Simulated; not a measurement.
# Yb2Ti: what a guessed cell relaxes into, part 3 of 4

The task: take a trial cell of Yb2Ti to zero force and stress.

DFT PBE, scalar-relativistic, plane waves, PAW. The steps go on from the part before.

## 4. Spin check on a coarse mesh

The input, input.yaml:

```yaml
crystal:
  lattice:
    - [5.8538181709, 0.0, 0.0]
    - [0.0, 5.8538181709, 0.0]
    - [0.0, 0.0, 5.8538181709]
  atoms:
    - { symbol: Yb, position: [0.25, 0.75, 0.25], spin: 1.0 }
    - { symbol: Yb, position: [0.75, 0.25, 0.25], spin: 1.0 }
    - { symbol: Yb, position: [0.25, 0.25, 0.75], spin: 1.0 }
    - { symbol: Yb, position: [0.75, 0.75, 0.75], spin: 1.0 }
    - { symbol: Ti, position: [0.0, 0.0, 0.0], spin: 1.0 }
    - { symbol: Ti, position: [0.5, 0.5, 0.5], spin: 1.0 }
basis:
  ecutwfc: 420
kpoints:
  mp_grid: { grid: [4, 4, 4] }
hamiltonian:
  xc: pbe
scf:
  occupations: { method: gaussian, width: 0.1 }
  lower_state_search: "off"
output:
  forces: true
  stress: true
  eigenvalues: true
  populations: true
magnetization:
  spin_polarized: true
```

Launch:

```bash
$ dft run input.yaml --threads 1 --pin off --max-ram 2560MiB --backend cpu --events-out ev --progress --plain --runs-dir out
```

Standard output:

```text
Warning: RAYON_NUM_THREADS=1 ignored (pool sized by the plan → 1); use --threads N
Yb: projections on atomic orbitals take those of the free atom [Kr 4d10] 4f14 5s2 5p6 5d0 6s2, of charge +0.00 (hamiltonian.pseudopotentials.projection_atoms); the dataset's partial waves leave at most 1.5e-4 of an orbital's norm unspanned inside its sphere
Engine: dft, x86_64-unknown-linux-gnu
Pseudopotentials: kind: paw
Pseudopotential: Yb, paw, valence charge 24, recommended cutoff 420 eV (normal), Yb.paw
Pseudopotential: Ti, paw, valence charge 12, recommended cutoff 420 eV (normal), Ti.paw
Functional definition: PBE
  parameter kappa = 0.804
  parameter beta = 0.06672455060314922
  exchange = pbe_x(kappa = kappa, mu = beta*pi^2/3)
  correlation = pbe_c(beta = beta)
Crystal: 6 atoms, lattice volume = 200.594 Å³
Basis set: ecut = 420 eV, 3887 PW (Γ), exchange–correlation on 80×80×80 points (8 copies of the dense FFT grid, shifted against one another)
Bands: 76, of which v1, the nominal top of the filled ones, is band 60 counted from 1 (59 counted from 0)
Symmetry: 48 space group operations
Space group: Pn-3m (ITA 224), of the structure as read, at distance tolerance 5.9e-5 Å
Magnetic group: BNS 224.110 (UNI 1612), of the structure as read, at distance tolerance 5.9e-5 Å
k-points: 10 of 64
Non-local potential: Yb, projectors of the file, l = 0: 3, l = 1: 2, l = 2: 2, l = 3: 3
Non-local potential: Ti, projectors of the file, l = 0: 3, l = 1: 2, l = 2: 3, l = 3: 1
PAW form: soft (Blöchl's): semilocal exchange-correlation on the pseudo side does not see the compensation charge
PAW one-centre angular grid: Yb, 590 points (default); XC on 64 Gauss nodes
PAW one-centre angular grid: Ti, 590 points (default); XC on 64 Gauss nodes
Initial density: superposition of atomic densities (chi_scale 0.1, normalization cell)
Starting moments: Σ|m| = 6 μB on 6 of 6 sites
Initial wavefunctions: pseudopotential atomic-orbital guess
Functional: x = pbe(κ = 0.804, μ = 0.2195149727645171), c = pbe(β = 0.06672455060314922)
SCF iter   1: F=—  HF=-60182.805917 eV  |F-HF|=—  |Δ(HF+E_count)|=         —  Δρ=2.77e-1 (↑1.05e-1 ↓2.77e-1)  dr2=3.66e2  dr2_m=2.13e1  M=9.923 μB ∫|m|=10.080 μB  β_m=0.30  ethr=3.10e-3  ⟨swp⟩=7.0  Hψ=6646  notcnv=0
preconditioner: auto → Kerker (q_TF=auto, 2.504 Å⁻¹)  [metal: Δε(μ)=0.001 eV  Ē_g=8.161 eV  σ=0.100 eV  W_gap=0.01  n_scr=56 (ndim 8)  ℏωp=25.7 eV  f_vac=0.000  D(μ)=80.64/eV (n_scr^D=2102)]
spin=Collinear: Kerker preconditioning applied to the charge; magnetization (m = ρ↑ − ρ↓) channel mixes plain (no charge-response kernel on spin).
SCF iter   2: F=—  HF=-60219.238603 eV  |F-HF|=—  |Δ(HF+E_count)|=    3.64e1  Δρ=1.77e-1 (↑8.01e-2 ↓1.77e-1)  dr2=9.51e1  dr2_m=1.20e1  M=1.333 μB ∫|m|=1.334 μB  β_m=0.30  ethr=3.10e-3  ⟨swp⟩=4.8  Hψ=4321  notcnv=0  defer=103
SCF iter   3: F=—  HF=-60176.385416 eV  |F-HF|=—  |Δ(HF+E_count)|=    4.29e1  Δρ=1.09e-1 (↑4.39e-2 ↓1.09e-1)  dr2=3.01e1  dr2_m=5.60e0  M=1.459 μB ∫|m|=1.472 μB  β_m=0.30  ethr=3.10e-3  ⟨swp⟩=4.3  Hψ=4852  notcnv=0  defer=143
SCF iter   4: F=—  HF=-60192.608536 eV  |F-HF|=—  |Δ(HF+E_count)|=    1.62e1  Δρ=4.46e-1 (↑1.21e-1 ↓4.46e-1)  dr2=6.41e2  dr2_m=5.96e1  M=13.240 μB ∫|m|=13.317 μB  β_m=0.30  ethr=3.10e-3  ⟨swp⟩=5.7  Hψ=5171  notcnv=0  defer=116
SCF iter   5: F=—  HF=-60170.766653 eV  |F-HF|=—  |Δ(HF+E_count)|=    2.18e1  Δρ=1.24e-1 (↑5.55e-2 ↓1.24e-1)  dr2=1.04e1  dr2_m=1.43e1  M=1.609 μB ∫|m|=1.659 μB  β_m=0.30  ethr=3.10e-3  ⟨swp⟩=5.0  Hψ=5113  notcnv=0  defer=34
SCF iter   6: F=—  HF=-60174.954347 eV  |F-HF|=—  |Δ(HF+E_count)|=    4.19e0  Δρ=1.15e-1 (↑2.36e-2 ↓1.15e-1)  dr2=2.13e1  dr2_m=7.66e0  M=1.327 μB ∫|m|=1.356 μB  β_m=0.30  ethr=3.10e-3  ⟨swp⟩=3.0  Hψ=2987  notcnv=0  defer=138
SCF iter   7: F=—  HF=-60172.068986 eV  |F-HF|=—  |Δ(HF+E_count)|=    2.89e0  Δρ=8.21e-2 (↑1.36e-2 ↓8.21e-2)  dr2=1.18e1  dr2_m=3.64e0  M=1.399 μB ∫|m|=1.439 μB  β_m=0.30  ethr=3.10e-3  ⟨swp⟩=3.0  Hψ=2755  notcnv=0  defer=138
Mixer restart at iter 7: flushing history
spin-set hold released at iteration 7 (site moments contracting): the magnetisation degrees of freedom join the quasi-Newton model from the next iteration; the mixer history was flushed
SCF iter   8: F=—  HF=-60172.651100 eV  |F-HF|=—  |Δ(HF+E_count)|=   5.82e-1  Δρ=1.03e-1 (↑4.97e-2 ↓1.03e-1)  dr2=4.98e1  dr2_m=1.60e0  M=4.507 μB ∫|m|=4.510 μB  β_m=0.17  ethr=3.10e-3  ⟨swp⟩=4.9  Hψ=3808  notcnv=0  defer=137  recentre
SCF iter   9: F=—  HF=-60171.752457 eV  |F-HF|=—  |Δ(HF+E_count)|=   8.99e-1  Δρ=7.14e-2 (↑1.19e-2 ↓7.14e-2)  dr2=9.65e0  dr2_m=2.65e0  M=1.369 μB ∫|m|=1.413 μB  β_m=0.07  ethr=3.10e-3  ⟨swp⟩=4.1  Hψ=3721  notcnv=0  defer=124
[... 5 lines left out ...]
SCF iter  15: F=—  HF=-60171.054092 eV  |F-HF|=—  |Δ(HF+E_count)|=   8.61e-2  Δρ=4.46e-2 (↑9.98e-3 ↓4.46e-2)  dr2=5.57e0  dr2_m=7.52e-1  M=0.675 μB ∫|m|=0.782 μB  β_m=0.08  ethr=2.26e-3  ⟨swp⟩=1.6  Hψ=1431  notcnv=0  defer=134
SCF iter  16: F=—  HF=-60170.638167 eV  |F-HF|=—  |Δ(HF+E_count)|=   4.16e-1  Δρ=3.86e-2 (↑5.64e-3 ↓3.86e-2)  dr2=3.06e0  dr2_m=7.18e-1  M=0.909 μB ∫|m|=1.042 μB  β_m=0.14  ethr=2.26e-3  ⟨swp⟩=2.2  Hψ=1730  notcnv=0  defer=136
SCF iter  17: F=—  HF=-60171.629550 eV  |F-HF|=—  |Δ(HF+E_count)|=   9.91e-1  Δρ=9.33e-2 (↑3.66e-2 ↓9.33e-2)  dr2=3.29e1  dr2_m=1.80e0  M=3.782 μB ∫|m|=3.882 μB  β_m=0.28  ethr=2.26e-3  ⟨swp⟩=3.8  Hψ=3328  notcnv=0  defer=133  recentre
SCF iter  18: F=—  HF=-60170.647528 eV  |F-HF|=—  |Δ(HF+E_count)|=   9.82e-1  Δρ=2.73e-2 (↑3.51e-3 ↓2.73e-2)  dr2=1.79e0  dr2_m=3.18e-1  M=1.133 μB ∫|m|=1.269 μB  β_m=0.64  ethr=2.26e-3  ⟨swp⟩=2.9  Hψ=2735  notcnv=0  defer=122
SCF iter  19: F=—  HF=-60170.540935 eV  |F-HF|=—  |Δ(HF+E_count)|=   1.07e-1  Δρ=2.05e-2 (↑3.02e-3 ↓2.05e-2)  dr2=1.12e0  dr2_m=1.51e-1  M=1.361 μB ∫|m|=1.527 μB  β_m=0.50  ethr=1.49e-3  ⟨swp⟩=1.2  Hψ=1771  notcnv=0  defer=122
SCF iter  20: F=—  HF=-60170.455710 eV  |F-HF|=—  |Δ(HF+E_count)|=   8.52e-2  Δρ=1.02e-2 (↑2.05e-3 ↓1.02e-2)  dr2=1.67e-1  dr2_m=6.76e-2  M=1.965 μB ∫|m|=2.116 μB  β_m=0.10  ethr=9.32e-4  ⟨swp⟩=2.4  Hψ=1611  notcnv=0  defer=122
SCF iter  21: F=—  HF=-60170.656842 eV  |F-HF|=—  |Δ(HF+E_count)|=   2.01e-1  Δρ=2.70e-2 (↑2.66e-2 ↓2.70e-2)  dr2=5.39e0  dr2_m=6.53e-3  M=2.624 μB ∫|m|=2.919 μB  β_m=0.33  ethr=1.39e-4  ⟨swp⟩=2.5  Hψ=3391  notcnv=0  defer=133  recentre
SCF iter  22: F=—  HF=-60170.465011 eV  |F-HF|=—  |Δ(HF+E_count)|=   1.92e-1  Δρ=5.36e-3 (↑1.79e-3 ↓5.36e-3)  dr2=7.87e-2  dr2_m=1.30e-2  M=2.220 μB ∫|m|=2.420 μB  β_m=0.29  ethr=1.39e-4  ⟨swp⟩=2.4  Hψ=2746  notcnv=0  defer=133
SCF iter  23: F=—  HF=-60170.481813 eV  |F-HF|=—  |Δ(HF+E_count)|=   1.68e-2  Δρ=5.30e-3 (↑3.46e-3 ↓5.30e-3)  dr2=9.55e-2  dr2_m=1.60e-2  M=2.920 μB ∫|m|=3.192 μB  β_m=0.74  ethr=6.56e-5  ⟨swp⟩=2.3  Hψ=3068  notcnv=0  defer=133
SCF iter  24: F=—  HF=-60170.553175 eV  |F-HF|=—  |Δ(HF+E_count)|=   7.14e-2  Δρ=1.20e-2 (↑1.20e-2 ↓1.18e-2)  dr2=1.01e0  dr2_m=1.14e-3  M=3.124 μB ∫|m|=3.822 μB  β_m=0.50  ethr=6.56e-5  ⟨swp⟩=2.4  Hψ=2514  notcnv=0  defer=133  recentre
Error: SIGTERM received: cancelled by the caller after 24 completed SCF iterations
```

Wall time 37 s (1 thread of Intel Xeon Platinum 8259CL at 2.50GHz (Skylake/Cascade Lake), shared host).

Time ran out before the run ended; nothing from it is used below.

(Continued in part 4 of 4.)
